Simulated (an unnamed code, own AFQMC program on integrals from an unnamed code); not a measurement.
# SiGeC (singlet): quantum Monte Carlo beside coupled cluster, cc-pVDZ, part 2 of 2

unnamed code, Gaussian basis, and an in-house AFQMC program on its integrals; all values are calculated; cc-pVDZ, frozen cores. The steps go on from the part before.

### 9 CCSDT(Q) on RHF

Input file in.yaml:

```yaml
crystal:
  periodic: [false, false, false]
  atoms:
    - {symbol: C, position_ang: [0.000000, 0.000000, 0.027600]}
    - {symbol: Ge, position_ang: [0.000000, 0.000000, -1.740100]}
    - {symbol: Si, position_ang: [0.000000, 0.000000, 1.712500]}
basis:
  gaussian: {orbitals: cc-pVDZ}
magnetization: {spin_polarized: false}
correlation: {method: ccsdt_q, electrons: outside_noble_gas}
```

The run is started by

```sh
$ dft run in.yaml --threads 1 --pin off --events-out ev --progress --plain --max-ram 1382MiB
```

The program printed, shortened:

```text
Functional definition: HF
  name "HF"
  cite "Fock, Z. Phys. 61, 126 (1930) doi:10.1007/BF01340294"
  parent pbe
[...]
1119 factors; integrals over basis functions are off by at most 1.5e-7 eV
[...]
mean field -65362.74364932 eV, -2402.0365246535 hartree, gradient 2.4e-6 eV, S^2 0.000000; 0 other end points of the search recorded, 0 dependent functions left out
20 core orbitals not correlated: weight in the atoms' cores, before any rotation towards them, 0.999 or more for the frozen orbitals, at most 0.001 for the correlated occupied ones
reference -65362.74364932 eV, -2402.0365246535 hartree; 6, 6 occupied and 33, 33 virtual orbitals, 1119 factors
second order -7.57023809 eV of doubles, -0.00000000 eV of singles
cycle   1  -7.61387047 eV  change   -4.4e-2 eV  update   1.5e-1
[...]
cycle  15  -8.64369224 eV  change    1.2e-6 eV  update   1.0e-6
perturbative correction -0.06427041 eV, -0.0023618941 hartree
Total energy: -65371.45161197 eV, -2402.3565363784 hartree
```

It took 8.5 s on 1 thread of Intel Xeon at 2.60GHz (Ice Lake), shared host; peak memory 0.26 GiB.

From the report: correlation -8.7080 eV; T1 0.023; largest double amplitude 0.10.

### 10 Phaseless AFQMC, CISD trial on RHF

It reads the integrals that the CCSD(T) run on this determinant wrote.

The run is started by

```sh
$ afqmc ham --method phaseless --trial cisd --walkers 60 --populations 1 --least-time 40 --time-step 0.005 --steps-per-block 50 --equilibration-blocks 28 --max-blocks 300 --target-error 0.00042 --factor-cut 1e-05 --seed 9121 --release-times 0.24,0.51,0.99,1.62,2.4 --release-step 0.03 --release-every 4 --taylor-order 6
```

The program printed:

```text
orbitals 39  electrons 6 6  factors 301 of 647
reference energy -2402.03651978 Eh
CCSD correlation -0.29661803 Eh in 11 cycles, weight of the determinant in the CISD state 0.8199
energy of the start -2402.333138 Eh
 block  time / (1/Eh)  mean weight  energy / Eh
     1     0.250  1.0026  -2402.326603
     2     0.500  0.9998  -2402.327137
     3     0.750  1.0003  -2402.331812
     4     1.000  1.0007  -2402.335703
     5     1.250  1.0005  -2402.334713
     6     1.500  1.0018  -2402.335914
     7     1.750  0.9996  -2402.339473
     8     2.000  0.9974  -2402.336562
     9     2.250  1.0015  -2402.338900
    10     2.500  0.9997  -2402.341215
    17     4.250  0.9984  -2402.361016
    25     6.250  1.0006  -2402.341231
    33     8.250  1.0013  -2402.349174
    41    10.250  1.0014  -2402.356212
    49    12.250  1.0007  -2402.364652
    57    14.250  1.0011  -2402.360849
    65    16.250  1.0009  -2402.351534
    73    18.250  1.0011  -2402.364039
    81    20.250  0.9991  -2402.356273
    89    22.250  1.0017  -2402.358731
    97    24.250  0.9987  -2402.355412
   105    26.250  1.0003  -2402.345123
   113    28.250  0.9994  -2402.343415
   121    30.250  1.0008  -2402.361618
   129    32.250  1.0019  -2402.355654
   137    34.250  1.0001  -2402.357504
   145    36.250  1.0013  -2402.341107
   153    38.250  0.9986  -2402.359506
   161    40.250  1.0008  -2402.370498
   169    42.250  0.9998  -2402.347477
   177    44.250  0.9992  -2402.358960
   185    46.250  0.9996  -2402.354129
   193    48.250  1.0012  -2402.358117
   201    50.250  1.0003  -2402.347596
   209    52.250  1.0011  -2402.348398
   217    54.250  1.0008  -2402.333813
   225    56.250  1.0011  -2402.397263
   233    58.250  1.0015  -2402.366312
   241    60.250  0.9977  -2402.346610
   249    62.250  1.0020  -2402.359116
   257    64.250  0.9994  -2402.352936
   265    66.250  0.9984  -2402.352528
   273    68.250  1.0019  -2402.350385
   281    70.250  1.0009  -2402.350752
   289    72.250  1.0022  -2402.356177
   297    74.250  1.0022  -2402.382377
   305    76.250  1.0007  -2402.346345
   313    78.250  0.9995  -2402.353445
   321    80.250  0.9997  -2402.376837
blocks merged  error / Eh  count
     1  0.000627  300
     2  0.000802  150
     4  0.001007  75
     8  0.001239  37
    16  0.001288  18
    32  0.001514  9
released: time / (1/Eh)  energy / Eh  error  mean overlap
  0.24  -2402.355045  0.001206  0.9997
  0.51  -2402.355411  0.001055  0.9987
  0.99  -2402.357640  0.000863  0.9709
  1.62  -2402.359569  0.001148  0.9461
  2.40  -2402.358470  0.001405  0.9489
energy -2402.354466 +/- 0.001288 Eh
```

Energy -65371.3953 ± 0.0350 eV. The run doesn't count as converged. Caveats: constraint bias not in the error; error above the target.

### 11 Phaseless AFQMC, single-determinant trial on RHF

It reads the integrals that the CCSD(T) run on this determinant wrote.

The run is started by

```sh
$ afqmc ham --method phaseless --trial hf --walkers 120 --populations 1 --least-time 40 --time-step 0.005 --steps-per-block 20 --equilibration-blocks 112 --max-blocks 600 --target-error 0.00126 --factor-cut 1e-05 --seed 1483 --taylor-order 6
```

The program printed:

```text
orbitals 39  electrons 6 6  factors 301 of 647
reference energy -2402.03651978 Eh
CCSD correlation -0.29661803 Eh in 11 cycles, weight of the determinant in the CISD state 0.8199
energy of the start -2402.036520 Eh
 block  time / (1/Eh)  mean weight  energy / Eh
     1     0.100  0.9997  -2402.085849
     2     0.200  1.0032  -2402.128901
     3     0.300  1.0013  -2402.153789
     4     0.400  1.0025  -2402.168339
     5     0.500  1.0035  -2402.192619
     6     0.600  1.0010  -2402.208873
     7     0.700  1.0015  -2402.219992
     8     0.800  1.0028  -2402.232945
     9     0.900  1.0008  -2402.246472
    10     1.000  1.0008  -2402.245552
    18     1.800  1.0005  -2402.343580
    35     3.500  1.0015  -2402.334001
    52     5.200  0.9988  -2402.346419
    69     6.900  1.0002  -2402.350826
    86     8.600  0.9985  -2402.361094
   103    10.300  1.0015  -2402.391717
   120    12.000  1.0009  -2402.362681
   137    13.700  1.0019  -2402.383144
   154    15.400  0.9981  -2402.326595
   171    17.100  0.9993  -2402.352690
   188    18.800  1.0018  -2402.351930
   205    20.500  0.9983  -2402.317256
   222    22.200  1.0008  -2402.332630
   239    23.900  0.9988  -2402.357028
   256    25.600  1.0020  -2402.366543
   273    27.300  0.9988  -2402.399563
   290    29.000  1.0011  -2402.342569
   307    30.700  0.9983  -2402.356226
   324    32.400  0.9995  -2402.368850
   341    34.100  1.0004  -2402.371767
   358    35.800  1.0005  -2402.370101
   375    37.500  0.9989  -2402.357656
   392    39.200  0.9995  -2402.335787
   409    40.900  1.0019  -2402.361655
   426    42.600  0.9992  -2402.335724
   443    44.300  1.0026  -2402.349428
   460    46.000  0.9984  -2402.357379
   477    47.700  1.0010  -2402.336298
   494    49.400  1.0003  -2402.367185
   511    51.100  0.9994  -2402.317329
   528    52.800  1.0018  -2402.305079
   545    54.500  0.9990  -2402.403877
   562    56.200  0.9999  -2402.346169
   579    57.900  0.9994  -2402.362851
   596    59.600  0.9990  -2402.368667
   613    61.300  1.0010  -2402.383634
   630    63.000  1.0010  -2402.339739
   647    64.700  0.9984  -2402.342182
   664    66.400  0.9992  -2402.381411
   681    68.100  1.0008  -2402.360130
   698    69.800  1.0007  -2402.406054
blocks merged  error / Eh  count
     1  0.001029  600
     2  0.001370  300
     4  0.001797  150
     8  0.002162  75
    16  0.002544  37
    32  0.003236  18
    64  0.004089  9
energy -2402.355146 +/- 0.003236 Eh
```

Energy -65371.4138 ± 0.0880 eV. The run doesn't count as converged. Caveats: constraint bias not in the error; error not settled; error above the target. The error still grows with block length (0.0692 to 0.1113 eV), so the bar may be too small.

### 12 Free-projection AFQMC, CISD trial on RHF

It reads the integrals that the CCSD(T) run on this determinant wrote.

The run is started by

```sh
$ afqmc ham --method free --trial cisd --walkers 60 --time-step 0.03 --max-blocks 80 --target-error 0.00042 --factor-cut 1e-05 --seed 975 --times 0,0.21,0.42,0.81,1.2,1.8,2.4,3 --taylor-order 8
```

The program printed:

```text
orbitals 39  electrons 6 6  factors 301 of 647
reference energy -2402.03651978 Eh
CCSD correlation -0.29661803 Eh in 11 cycles, weight of the determinant in the CISD state 0.8199
repeat  energy at the last time / Eh  error
    10  -2402.353038  0.003575
    20  -2402.352936  0.002182
    30  -2402.352279  0.001866
    40  -2402.353245  0.001719
    50  -2402.354026  0.001484
    60  -2402.354086  0.001330
    70  -2402.354272  0.001284
    80  -2402.353325  0.001188
time / (1/Eh)  energy / Eh  error  mean overlap
  0.00  -2402.333129  0.000726  1.2194
  0.21  -2402.339802  0.000631  1.2262
  0.42  -2402.344479  0.000624  1.2258
  0.81  -2402.348256  0.000700  1.2309
  1.20  -2402.351030  0.000718  1.2448
  1.80  -2402.351846  0.000898  1.2876
  2.40  -2402.353078  0.000940  1.2945
  3.00  -2402.353325  0.001188  1.2989
energy -2402.353325 +/- 0.001188 Eh
```

Energy -65371.3642 ± 0.0323 eV. Caveats: remainder of the start not in the error; error above the target.

### 13 UHF

Changes to in.yaml since step 9:

```diff
@@ -8,3 +8,4 @@
   gaussian: {orbitals: cc-pVDZ}
-magnetization: {spin_polarized: false}
-correlation: {method: ccsdt_q, electrons: outside_noble_gas}
+magnetization: {spin_polarized: true, initial_magnetization: 0}
+hamiltonian: {xc: hf}
+output: {orbitals: {seedname: orbitals}}
```

The run is started by

```sh
$ dft run in.yaml --threads 1 --pin off --events-out ev --progress --plain --max-ram 1382MiB
```

The program printed:

```text
Functional definition: HF
  name "HF"
  cite "Fock, Z. Phys. 61, 126 (1930) doi:10.1007/BF01340294"
  parent pbe
  exchange = exact_x
  correlation = 0
647 factors; integrals over basis functions are off by at most 9.3e-4 eV
mean field evaluation 1: about -65359.1447 eV, gradient 2.5e1 eV
mean field evaluation 2: about -65359.1510 eV, gradient 2.5e1 eV
mean field evaluation 4: about -65362.7033 eV, gradient 2.0e0 eV
mean field evaluation 8: about -65362.7435 eV, gradient 1.7e-4 eV
mean field evaluation 16: about -65362.0480 eV, gradient 5.4e0 eV
mean field evaluation 32: about -65362.7272 eV, gradient 2.8e-1 eV
mean field evaluation 64: about -65359.9496 eV, gradient 6.6e0 eV
mean field -65362.74351661 eV, -2402.0365197765 hartree, gradient 6.4e-6 eV, S^2 0.000000; 0 other end points of the search recorded, 0 dependent functions left out
reference -65362.74351661 eV, -2402.0365197765 hartree; 26, 26 occupied and 33, 33 virtual orbitals, 647 factors
Total energy: -65362.74351661 eV, -2402.0365197765 hartree
```

Run time: 2.2 s. Hardware: 1 thread of Intel Xeon at 2.60GHz (Ice Lake), shared host.

From the report: ⟨S²⟩ of the determinant 0.000 (pure singlet: 0.00).

### 14 All levels side by side

On the RHF determinant, counted from CCSDT(Q) (a yardstick, not exact):

```tsv
level	energy (eV)	from CCSDT(Q) (meV)	statistical error (meV)
HF	-65362.7435	+8708.1	
MP2	-65370.3137	+1137.9	
CCSD	-65370.8149	+636.7	
CCSD(T)	-65371.3663	+85.3	
CCSDT(Q)	-65371.4516	0.0	
Free-projection AFQMC, CISD trial, step 0.03, 60 walkers	-65371.3642	+87.4	32.3
```

The functionals' totals stand on their own zeros and serve differences with other points: PBE -65415.309 eV; r2SCAN -65427.260 eV; PBE0 -65417.227 eV; B3LYP -65430.873 eV; wB97M-V -65425.305 eV; B2PLYP -65413.457 eV.

### 15 Results

The summary covers parts 1 to 2.

| quantity | value |
| --- | --- |
| CCSD(T) on RHF from CCSDT(Q) | +85.3 meV |
| Free-projection AFQMC, CISD trial on RHF from CCSDT(Q) | +87.4 ± 32.3 meV |

What this shows: Free projection has no constraint; at the last time it gives +87.4 ± 32.3 meV. Error bars are statistical and leave out the constraint, the time step and what remains of the start.
